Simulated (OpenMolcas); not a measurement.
# Ag⁵⁺ among point charges: CASSCF and CASPT2 levels and susceptibility, part 2 of 2

Aim: the splitting of the states of Ag⁵⁺ in the field of 3 point charges, its lowest levels with spin-orbit coupling and its magnetic susceptibility.

OpenMolcas 26.06; ANO-RCC-VDZP, DKH2, active space 6 electrons in 5 orbitals (4d), orbitals: per spin and parity. Surroundings: 3 point charges of -3 e arranged as a planar triangle (D3h), 1.94 Å from the ion.

### 7 CASPT2: IPEA 0.25, imaginary shift 0.1 (closed shells correlated: 4s 4p)

File a.inp:

```
>>> COPY JOB001 $Project.JobIph
&CASPT2
Multistate=5 1 2 3 4 5
NoMult
Frozen=14
IPEA=0.25
Imaginary=0.1
MaxIter=60
WThr=0.0 0.3 0.05
PrWF=0.5
NoMix
>>> COPY JOB002 $Project.JobIph
&CASPT2
Multistate=45 1 2 3 4 5 6 7 8 9 10 11 12 13 14 15 16 17 18 19 20 21 22
23 24 25 26 27 28 29 30 31 32 33 34 35 36 37 38 39 40 41 42 43 44 45
NoMult
Frozen=14
IPEA=0.25
Imaginary=0.1
MaxIter=60
WThr=0.0 0.3 0.05
PrWF=0.5
NoMix
>>> COPY JOB003 $Project.JobIph
&CASPT2
Multistate=50 1 2 3 4 5 6 7 8 9 10 11 12 13 14 15 16 17 18 19 20 21 22
23 24 25 26 27 28 29 30 31 32 33 34 35 36 37 38 39 40 41 42 43 44 45 46
47 48 49 50
NoMult
Frozen=14
IPEA=0.25
Imaginary=0.1
MaxIter=60
WThr=0.0 0.3 0.05
PrWF=0.5
NoMix
```

Standard output:

```text
Orbital specifications:
      -----------------------

      Symmetry species                           1
                                                 a
      Frozen orbitals                           14
      Inactive orbitals                          4
      Active orbitals                            5
      Secondary orbitals                        20
      Deleted orbitals                           0
      Number of basis functions                 43
Type of calculation                        SS-CASPT2
      Fock operator                              state-specific
      IPEA shift                                 0.25
      Real shift                                 0.00
      Imaginary shift                            0.10
      The input orbitals will be transformed to quasi-canonical
Reference energy:       -5317.7936448423
      E2 (Non-variational):      -0.2130987113
      Shift correction:          -0.0000632079
      E2 (Variational):          -0.2131619192
      Total energy:           -5318.0068067615
      Residual norm:              0.0000000472
      Reference weight:           0.96575
      Contributions to the CASPT2 correlation energy
      Active & Virtual Only:         -0.0602714973
      One Inactive Excited:          -0.1054811935
      Two Inactive Excited:          -0.0473460205
Reference energy:       -5317.7789048403
      E2 (Non-variational):      -0.2124891872
      Shift correction:          -0.0000627769
      E2 (Variational):          -0.2125519641
      Total energy:           -5317.9914568044
      Residual norm:              0.0000000653
      Reference weight:           0.96591
      Contributions to the CASPT2 correlation energy
      Active & Virtual Only:         -0.0598445050
      One Inactive Excited:          -0.1052733452
      Two Inactive Excited:          -0.0473713370
::    CASPT2 Root  1     Total energy:  -5318.00680676
::    CASPT2 Root  2     Total energy:  -5317.99145680
::    CASPT2 Root  3     Total energy:  -5317.99145687
::    CASPT2 Root  4     Total energy:  -5317.92446295
::    CASPT2 Root  5     Total energy:  -5317.92397596
Orbital specifications:
      -----------------------

      Symmetry species                           1
                                                 a
      Frozen orbitals                           14
      Inactive orbitals                          4
      Active orbitals                            5
      Secondary orbitals                        20
      Deleted orbitals                           0
      Number of basis functions                 43
Type of calculation                        SS-CASPT2
      Fock operator                              state-specific
      IPEA shift                                 0.25
      Real shift                                 0.00
      Imaginary shift                            0.10
      The input orbitals will be transformed to quasi-canonical
Reference energy:       -5317.6944902175
      E2 (Non-variational):      -0.2193532954
      Shift correction:          -0.0000654664
      E2 (Variational):          -0.2194187618
      Total energy:           -5317.9139089793
      Residual norm:              0.0000006738
      Reference weight:           0.96465
      Contributions to the CASPT2 correlation energy
      Active & Virtual Only:         -0.0608016957
      One Inactive Excited:          -0.1125870412
      Two Inactive Excited:          -0.0459645585
Reference energy:       -5317.6944693159
      E2 (Non-variational):      -0.2193607390
      Shift correction:          -0.0000654548
      E2 (Variational):          -0.2194261937
      Total energy:           -5317.9138955096
      Residual norm:              0.0000006721
      Reference weight:           0.96465
      Contributions to the CASPT2 correlation energy
      Active & Virtual Only:         -0.0608024866
      One Inactive Excited:          -0.1125943563
      Two Inactive Excited:          -0.0459638960
::    CASPT2 Root  1     Total energy:  -5317.91390898
::    CASPT2 Root  2     Total energy:  -5317.91389551
::    CASPT2 Root  3     Total energy:  -5317.91195584
::    CASPT2 Root  4     Total energy:  -5317.91197414
::    CASPT2 Root  5     Total energy:  -5317.90846829
::    CASPT2 Root  6     Total energy:  -5317.90846705
::    CASPT2 Root  7     Total energy:  -5317.89805411
::    CASPT2 Root  8     Total energy:  -5317.89810447
::    CASPT2 Root  9     Total energy:  -5317.89039078
::    CASPT2 Root 10     Total energy:  -5317.89039158
::    CASPT2 Root 11     Total energy:  -5317.89085261
::    CASPT2 Root 12     Total energy:  -5317.88532683
::    CASPT2 Root 13     Total energy:  -5317.88532699
::    CASPT2 Root 14     Total energy:  -5317.88690105
::    CASPT2 Root 15     Total energy:  -5317.88689437
::    CASPT2 Root 16     Total energy:  -5317.87435891
::    CASPT2 Root 17     Total energy:  -5317.87382721
::    CASPT2 Root 18     Total energy:  -5317.87446759
::    CASPT2 Root 19     Total energy:  -5317.87446738
::    CASPT2 Root 20     Total energy:  -5317.86834376
::    CASPT2 Root 21     Total energy:  -5317.86826811
::    CASPT2 Root 22     Total energy:  -5317.84938775
::    CASPT2 Root 23     Total energy:  -5317.83396937
::    CASPT2 Root 24     Total energy:  -5317.83396937
::    CASPT2 Root 25     Total energy:  -5317.81857459
::    CASPT2 Root 26     Total energy:  -5317.81855739
::    CASPT2 Root 27     Total energy:  -5317.81663167
::    CASPT2 Root 28     Total energy:  -5317.81666064
::    CASPT2 Root 29     Total energy:  -5317.81235309
::    CASPT2 Root 30     Total energy:  -5317.81235994
Orbital specifications:
      -----------------------

      Symmetry species                           1
                                                 a
      Frozen orbitals                           14
      Inactive orbitals                          4
      Active orbitals                            5
      Secondary orbitals                        20
      Deleted orbitals                           0
      Number of basis functions                 43
Type of calculation                        SS-CASPT2
      Fock operator                              state-specific
      IPEA shift                                 0.25
      Real shift                                 0.00
      Imaginary shift                            0.10
      The input orbitals will be transformed to quasi-canonical
Reference energy:       -5317.6384311180
      E2 (Non-variational):      -0.2178885072
      Shift correction:          -0.0000651371
      E2 (Variational):          -0.2179536443
      Total energy:           -5317.8563847623
      Residual norm:              0.0000005355
      Reference weight:           0.96475
      Contributions to the CASPT2 correlation energy
      Active & Virtual Only:         -0.0576673474
      One Inactive Excited:          -0.1201540159
      Two Inactive Excited:          -0.0400671439
Reference energy:       -5317.6384286474
      E2 (Non-variational):      -0.2181102712
      Shift correction:          -0.0000653317
      E2 (Variational):          -0.2181756029
      Total energy:           -5317.8566042503
      Residual norm:              0.0000005364
      Reference weight:           0.96469
      Contributions to the CASPT2 correlation energy
      Active & Virtual Only:         -0.0576832921
      One Inactive Excited:          -0.1203753209
      Two Inactive Excited:          -0.0400516581
::    CASPT2 Root  1     Total energy:  -5317.85638476
::    CASPT2 Root  2     Total energy:  -5317.85660425
::    CASPT2 Root  3     Total energy:  -5317.86217370
::    CASPT2 Root  4     Total energy:  -5317.85322597
::    CASPT2 Root  5     Total energy:  -5317.85321492
::    CASPT2 Root  6     Total energy:  -5317.84164008
::    CASPT2 Root  7     Total energy:  -5317.84163960
::    CASPT2 Root  8     Total energy:  -5317.84900333
::    CASPT2 Root  9     Total energy:  -5317.84893649
::    CASPT2 Root 10     Total energy:  -5317.85084553
::    CASPT2 Root 11     Total energy:  -5317.85077235
::    CASPT2 Root 12     Total energy:  -5317.83020284
::    CASPT2 Root 13     Total energy:  -5317.83020958
::    CASPT2 Root 14     Total energy:  -5317.82863217
::    CASPT2 Root 15     Total energy:  -5317.82856123
::    CASPT2 Root 16     Total energy:  -5317.83269069
::    CASPT2 Root 17     Total energy:  -5317.83266531
::    CASPT2 Root 18     Total energy:  -5317.83083856
::    CASPT2 Root 19     Total energy:  -5317.81437135
::    CASPT2 Root 20     Total energy:  -5317.81430675
::    CASPT2 Root 21     Total energy:  -5317.81004531
::    CASPT2 Root 22     Total energy:  -5317.81004573
::    CASPT2 Root 23     Total energy:  -5317.80352742
::    CASPT2 Root 24     Total energy:  -5317.80301037
::    CASPT2 Root 25     Total energy:  -5317.80309328
::    CASPT2 Root 26     Total energy:  -5317.79139722
::    CASPT2 Root 27     Total energy:  -5317.79139810
::    CASPT2 Root 28     Total energy:  -5317.77608255
::    CASPT2 Root 29     Total energy:  -5317.77605535
::    CASPT2 Root 30     Total energy:  -5317.74699960
```

This run took 7.5 s in all on 1 thread of Arm Neoverse V2, shared host.

SS-CASPT2: lowest energy less the reference's lowest, -0.2132 hartree; reference weights 0.959 to 0.966.

States without spin-orbit coupling:

```tsv
state	degeneracy	E (cm-1)	free-ion L (%)
5A1	1	0	D (100)
5E	2	3369	D (100)
5E	2	18126	D (100)
3A1	1	20389	H (51)
3A2	1	20392	H (51)
3E	2	20815	G (42)
3E	2	21583	G (33)
3E	2	23863	H (73)
3A2	1	25449	F (57)
3E	2	25550	H (100)
3E	2	26317	F (53)
3E	2	26662	H (48)
3E	2	29045	P (67)
3A2	1	29069	H (61)
3A1	1	29186	G (75)
3A2	1	30389	F (94)
3A1	1	30406	F (94)
1A1	1	31743	G (73)
1A2	1	32966	I (100)
1A1	1	33014	I (100)
1E	2	33708	G (73)
1A1	1	34230	F (58)
1A2	1	34246	F (58)
3A2	1	34549	P (44)
```

With spin-orbit coupling:

```tsv
E (cm-1)	Degeneracy	Label	2S+1	g
0	1	A1	5	
200	2	E	5	0.00 0.00 3.77
810	2	E	5	0.00 0.00 7.58
3460	2		5	0.00 0.00 9.93
4510	2	E	5	0.00 0.00 6.33
5150	2	E	5	0.00 0.00 2.60
5450	1	A2	5	
6230	1	A1	5	
6420	2	E	5	0.00 0.00 5.55
16560	2	E	5	0.00 0.00 11.84
18210	1	A1	5	
18210	1	A2	5	
18600	1	A1	3	
18750	2	E	3	0.00 0.00 0.65
18880	2	E	3	0.00 0.00 2.97
19360	2	E	5	0.00 0.00 4.02
20260	1	A2	3	
20330	1	A2	3	
20330	1	A1	3	
20470	2	E	5	0.00 0.00 0.15
21600	1	A1	5	
21860	1	A2	5	
22040	2	E	3	0.00 0.00 9.34
23430	2	E	3	0.00 0.00 3.82
```

Powder χT (cm³ K/mol): 0.07 at 2 K, 0.17 at 5 K, 0.35 at 10 K, 0.70 at 20 K, 1.74 at 50 K, 3.04 at 100 K, 3.68 at 150 K, 3.99 at 200 K, 4.18 at 250 K, 4.30 at 300 K.

### 8 The methods side by side

A. CASSCF
B. SS-CASPT2, IPEA 0.25, imaginary shift 0.1 (closed shells correlated: 4s 4p)

```tsv
method	ground state	first state of that spin (cm-1)	first gap with spin-orbit (cm-1)	χT at 300 K
A	5A1	5E 3235	185.1	4.36
B	5A1	5E 3369	197.2	4.30
```

### 9 Summary of results

The summary covers parts 1 to 2.

| quantity | value |
| --- | --- |
| method | SS-CASPT2, IPEA 0.25, imaginary shift 0.1 (closed shells correlated: 4s 4p) |
| spin-free ground state | 5A1, 1-fold in its orbital part |
| first state of the same spin within the active space | 5E at 3370 cm⁻¹ |
| lowest level | 1-fold A1 |
| next level | 197.2 cm⁻¹ |
| χT at 300 K | 4.30 cm³ K/mol |
| effective moment at 300 K | 5.86 μB |

Cost by method:

```tsv
method	time of its own steps	time with the reference
A. CASSCF	20 s	20 s
B. SS-CASPT2, IPEA 0.25, imaginary shift 0.1, +4s 4p	7.5 s	28 s
```

Times are of one thread on a shared host.

**Reading.** The spin-free ground state (5A1) comes to 100 % from free-ion D terms and keeps the highest spin of the shell. χT at 300 K is 4.30, against 3.01 cm³ K/mol for the spin alone, so orbital moment adds to it. An active space of the d shell alone favours high spin; real ions in strong fields can be low spin. CASPT2 does not keep the components of a term degenerate, and the means are used. The field of point charges can differ much from that of real complexes. With metal d orbitals alone active, the gaps between spin states are rough; where two lie within a few thousand cm-1, their order is open. This is an electrostatic model: the charges have no orbitals.
